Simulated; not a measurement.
# AlAs: field gradients as cell or settings change, part 2 of 2

More tests of how the quadrupolar parameters of AlAs respond to changes of cell, atoms or settings. The cell is a COD entry. Its positions were relaxed in an earlier run. Planned: z stretched by -3 %, ions relaxed; z stretched by -2 %, ions relaxed; z stretched by -1 %, ions relaxed; z stretched by +1 %, ions relaxed.

DFT, PBE, plane-wave PAW, default files, scalar-relativistic, frozen cores. Earlier steps stand in the parts before.

**3. Z stretched by -2 %, ions relaxed**

Input file input.yaml:

```yaml
crystal:
  lattice:
    - [0.0, 2.8304, 2.773792]
    - [2.8304, 0.0, 2.773792]
    - [2.8304, 2.8304, 0.0]
  atoms:
    - { symbol: Al, position: [0.0, 0.0, 0.0] }
    - { symbol: As, position: [0.25, 0.25, 0.25] }
kpoints:
  mp_grid: { grid: [13, 13, 13] }
scf:
  occupations: { method: fermi_dirac, width: 0.02 }
hamiltonian:
  xc: pbe
  pseudopotentials: { kind: paw, frozen_core: stored }
output:
  forces: true
  stress: true
  populations: true
  efg: { quadrupole_moments_barn: { Al: 0.1466, As: 0.311 } }
relax:
  f_tol: 0.02
  max_steps: 60
```

Started as:

```bash
$ dft run input.yaml --threads 1 --pin off --max-ram 3072MiB --backend cpu --events-out ev --progress --plain --runs-dir out
```

What it wrote, cut to the lines that bear on the results:

```text
Warning: output.stress: scf.convergence.dr2_threshold = 1e-7 eV (the SCF's general default) is looser than the 2e-10 eV advised for a printed stress (1e-10 eV for each atom of the cell: 2). What an SCF threshold leaves in a stress goes as its square root, and in the free energy as the [...]
Warning: RAYON_NUM_THREADS=1 ignored (pool sized by the plan → 1); use --threads N
[...]
Pseudopotentials: kind: paw
Pseudopotential: Al, paw, valence charge 3, recommended cutoff 420 eV (normal), Al.paw
Pseudopotential: As, paw, valence charge 15, recommended cutoff 420 eV (normal), As.paw
Functional definition: PBE
[...]
Crystal: 2 atoms, lattice volume = 44.443 Å³
Basis set: ecut = 420 eV, 877 PW (Γ), exchange–correlation on 54×54×54 points (8 copies of the dense FFT grid, shifted against one another)
Bands: 13, of which v1, the nominal top of the filled ones, is band 9 counted from 1 (8 counted from 0)
Symmetry: 8 space group operations
Space group: I-4m2 (ITA 119), of the structure as read, at distance tolerance 3.5e-5 Å
[...]
       -0.000000       0.000000       4.901336
  P = ⅓ Tr σ = 4.2195 GPa (42.195 kbar)
--- PAW observables at the nuclei: V_zz in 10²¹ V/m², potentials from the cell's mean, atoms counted from 1 ---
  atom   1  Al V_zz =    +0.144546   η = 0.0000   by run symmetry: allowed   C_q = +0.5124 MHz
            electrostatic potential = -1227.912142 V   contact ρ = none
  atom   2  As V_zz =    -0.502912   η = 0.0000   by run symmetry: allowed   C_q = -3.7819 MHz
            electrostatic potential = -4513.608526 V   contact ρ = none
--- Band table (eV; the first three rows and the last of 196) ---
  k-point 0: bands = ["-27.7809", "-27.7786", "-27.7786", "-27.7693", "-27.7666", "-5.3879", "6.5580", "6.5580", "6.6545", "8.8020", "10.9107", "10.9418", "10.9418"]
[...]
--- Relaxed structure (1 steps of the walk, 1 accepted, 0 SCFs on fresh bases) ---
  F+E_penalty+E_count = -5394.58202089 eV   max|allowed force component| = 5.161e-17 eV/Å
  atoms:
    - { symbol: Al, position: [0.0, 0.0, 0.0] }
    - { symbol: As, position: [0.24999999999999997, 0.24999999999999997, 0.24999999999999997] }
--- Löwdin populations: 2 sites ---
  site symbol       q [e]
     0     Al      2.5958
     1     As     15.3521
  spilling = 0.002895 (of n_electrons = 18.000000)
```

It took 40 s on 1 thread of Intel Xeon at 2.50GHz (Skylake/Cascade Lake), shared host; peak memory 0.47 GiB.

No atom moved: the forces were under the tolerance from the start.

At the end: gap on the mesh 1.31 eV, largest force 0.000 eV/Å, pressure 4.2 GPa.

Against step 2 (V_zz in 10²¹ V/m²):

```
site  atoms  V_zz, step 2  V_zz, step 3  η, step 2  η, step 3
  Al      1          0.22          0.14       0.00       0.00
  As      2         -0.74         -0.50       0.00       0.00
```

The sizes of the gradients above 0.15 moved by 34 % at Al (0.22 to 0.14). With rigid cores the core electrons don't respond to the crystal's field.

**4. Z stretched by -1 %, ions relaxed**

Changes to input.yaml since step 3:

```diff
@@ -2,4 +2,4 @@
   lattice:
-    - [0.0, 2.8304, 2.773792]
-    - [2.8304, 0.0, 2.773792]
+    - [0.0, 2.8304, 2.802096]
+    - [2.8304, 0.0, 2.802096]
     - [2.8304, 2.8304, 0.0]
```

Started as:

```bash
$ dft run input.yaml --threads 1 --pin off --max-ram 3072MiB --backend cpu --events-out ev --progress --plain --runs-dir out
```

What it wrote, cut to the lines that bear on the results:

```text
Warning: output.stress: scf.convergence.dr2_threshold = 1e-7 eV (the SCF's general default) is looser than the 2e-10 eV advised for a printed stress (1e-10 eV for each atom of the cell: 2). What an SCF threshold leaves in a stress goes as its square root, and in the free energy as the [...]
Warning: RAYON_NUM_THREADS=1 ignored (pool sized by the plan → 1); use --threads N
[...]
[... 4 set-up lines as earlier in the session ...]
[...]
Crystal: 2 atoms, lattice volume = 44.896 Å³
Basis set: ecut = 420 eV, 893 PW (Γ), exchange–correlation on 54×54×54 points (8 copies of the dense FFT grid, shifted against one another)
Bands: 13, of which v1, the nominal top of the filled ones, is band 9 counted from 1 (8 counted from 0)
[... 1 set-up line as earlier in the session ...]
Space group: I-4m2 (ITA 119), of the structure as read, at distance tolerance 3.6e-5 Å
[...]
       -0.000000       3.211025       0.000000
        0.000000       0.000000       3.736774
  P = ⅓ Tr σ = 3.3863 GPa (33.863 kbar)
--- PAW observables at the nuclei: V_zz in 10²¹ V/m², potentials from the cell's mean, atoms counted from 1 ---
  atom   1  Al V_zz =    +0.071303   η = 0.0000   by run symmetry: allowed   C_q = +0.2528 MHz
            electrostatic potential = -1227.750347 V   contact ρ = none
  atom   2  As V_zz =    -0.255130   η = 0.0000   by run symmetry: allowed   C_q = -1.9186 MHz
            electrostatic potential = -4513.477170 V   contact ρ = none
--- Band table (eV; the first three rows and the last of 196) ---
  k-point 0: bands = ["-27.8931", "-27.8920", "-27.8920", "-27.8820", "-27.8807", "-5.4434", "6.4606", "6.4606", "6.5092", "8.6100", "10.7885", "10.8042", "10.8042"]
[...]
--- Relaxed structure (1 steps of the walk, 1 accepted, 0 SCFs on fresh bases) ---
  F+E_penalty+E_count = -5394.59424527 eV   max|allowed force component| = 5.855e-17 eV/Å
  atoms:
    - { symbol: Al, position: [0.0, 0.0, 0.0] }
    - { symbol: As, position: [0.25, 0.25, 0.25] }
--- Löwdin populations: 2 sites ---
  site symbol       q [e]
     0     Al      2.5982
     1     As     15.3499
  spilling = 0.002882 (of n_electrons = 18.000000)
```

It took 40 s on 1 thread of Intel Xeon at 2.50GHz (Skylake/Cascade Lake), shared host; peak memory 0.47 GiB.

No atom moved: the forces were under the tolerance from the start.

At the end: gap on the mesh 1.40 eV, largest force 0.000 eV/Å, pressure 3.4 GPa.

Beside the values of step 2 (V_zz in 10²¹ V/m²):

```csv
site,atoms,"V_zz, step 2","V_zz, step 4","η, step 2","η, step 4"
Al,1,0.22,0.071,0.00,0.00
As,2,-0.74,-0.26,0.00,0.00
```

The sizes of the gradients above 0.15 moved by 68 % at Al (0.22 to 0.071). With rigid cores the core electrons don't respond to the crystal's field.

**5. Z stretched by +1 %, ions relaxed**

Changes to input.yaml since step 4:

```diff
@@ -2,4 +2,4 @@
   lattice:
-    - [0.0, 2.8304, 2.802096]
-    - [2.8304, 0.0, 2.802096]
+    - [0.0, 2.8304, 2.858704]
+    - [2.8304, 0.0, 2.858704]
     - [2.8304, 2.8304, 0.0]
@@ -20,2 +20,6 @@
   efg: { quadrupole_moments_barn: { Al: 0.1466, As: 0.311 } }
+  write_density: true
+  write_potential: true
+  elf: true
+  volumetric_format: npy
 relax:
```

Started as:

```bash
$ dft run input.yaml --threads 1 --pin off --max-ram 3072MiB --backend cpu --events-out ev --progress --plain --runs-dir out
```

What it wrote, cut to the lines that bear on the results:

```text
Warning: output.stress: scf.convergence.dr2_threshold = 1e-7 eV (the SCF's general default) is looser than the 2e-10 eV advised for a printed stress (1e-10 eV for each atom of the cell: 2). What an SCF threshold leaves in a stress goes as its square root, and in the free energy as the [...]
Warning: RAYON_NUM_THREADS=1 ignored (pool sized by the plan → 1); use --threads N
[...]
[... 4 set-up lines as earlier in the session ...]
[...]
Crystal: 2 atoms, lattice volume = 45.803 Å³
Basis set: ecut = 420 eV, 909 PW (Γ), exchange–correlation on 54×54×54 points (8 copies of the dense FFT grid, shifted against one another)
Bands: 13, of which v1, the nominal top of the filled ones, is band 9 counted from 1 (8 counted from 0)
[... 2 set-up lines as earlier in the session ...]
[...]
        0.000000       2.008143       0.000000
        0.000000       0.000000       1.456759
  P = ⅓ Tr σ = 1.8243 GPa (18.243 kbar)
--- PAW observables at the nuclei: V_zz in 10²¹ V/m², potentials from the cell's mean, atoms counted from 1 ---
  atom   1  Al V_zz =    -0.068695   η = 0.0000   by run symmetry: allowed   C_q = -0.2435 MHz
            electrostatic potential = -1227.433091 V   contact ρ = none
  atom   2  As V_zz =    +0.261637   η = 0.0000   by run symmetry: allowed   C_q = +1.9675 MHz
            electrostatic potential = -4513.222199 V   contact ρ = none
--- Band table (eV; the first three rows and the last of 196) ---
  k-point 0: bands = ["-28.1125", "-28.1125", "-28.1114", "-28.1025", "-28.1012", "-5.5505", "6.2248", "6.2741", "6.2741", "8.2325", "10.5397", "10.5397", "10.5555"]
[...]
--- Relaxed structure (1 steps of the walk, 1 accepted, 0 SCFs on fresh bases) ---
  F+E_penalty+E_count = -5394.60891168 eV   max|allowed force component| = 4.510e-17 eV/Å
  atoms:
    - { symbol: Al, position: [0.0, 0.0, 0.0] }
    - { symbol: As, position: [0.25, 0.25, 0.25] }
--- Löwdin populations: 2 sites ---
  site symbol       q [e]
     0     Al      2.6028
     1     As     15.3457
  spilling = 0.002857 (of n_electrons = 18.000000)
```

It took 51 s on 1 thread of Intel Xeon at 2.50GHz (Skylake/Cascade Lake), shared host; peak memory 0.47 GiB.

No atom moved: the forces were under the tolerance from the start.

At the end: gap on the mesh 1.46 eV, largest force 0.000 eV/Å, pressure 1.8 GPa.

Beside the values of step 2 (V_zz in 10²¹ V/m²):

```csv
site,atoms,"V_zz, step 2","V_zz, step 5","η, step 2","η, step 5"
Al,1,0.22,-0.069,0.00,0.00
As,2,-0.74,0.26,0.00,0.00
```

The sizes of the gradients above 0.15 moved by 69 % at Al (0.22 to -0.069), with a change of sign at Al, As. With rigid cores the core electrons don't respond to the crystal's field.

**6. Simulated spectra, from step 5**

These are for the changed cell of step 5 (z stretched by +1 %, ions relaxed; gap on the mesh 1.46 eV, largest force 0.000 eV/Å, pressure 1.8 GPa).

²⁷Al (I = 5/2, Q = 146.6 mb) in zero field: pure quadrupole lines, for atoms at rest. Strengths are squared matrix elements for a powder, against the strongest line of the same site.

| site | count | line (MHz) | strength |
| --- | --- | --- | --- |
| Al | 1 | 0.037 | 1.00 |
| Al | 1 | 0.073 | 0.62 |

**7. What came out**

What follows sums up all 2 parts.

| quantity | value |
| --- | --- |
| state (step 1) | gap on the mesh 1.48 eV, largest force 0.000 eV/Å, pressure 2.6 GPa |
| V_zz by site, step 1 (10²¹ V/m²) | all zero by symmetry |
| step 3 (z stretched by -2 %, ions relaxed) against step 2 | 34 % at Al (0.22 to 0.14) |
| step 4 (z stretched by -1 %, ions relaxed) against step 2 | 68 % at Al (0.22 to 0.071) |
| step 5 (z stretched by +1 %, ions relaxed) against step 2 | 69 % at Al (0.22 to -0.069), with a change of sign at Al, As |

What this shows: All gradients vanish by symmetry in step 1. For step 5: the highest ²⁷Al quadrupole line lies at 0.073 MHz, too low for direct NQR; such couplings are read from NMR line shapes.

The gaps are Kohn-Sham values of a semilocal functional, not quasiparticle or optical gaps. Such gaps usually fall short of the measured ones.
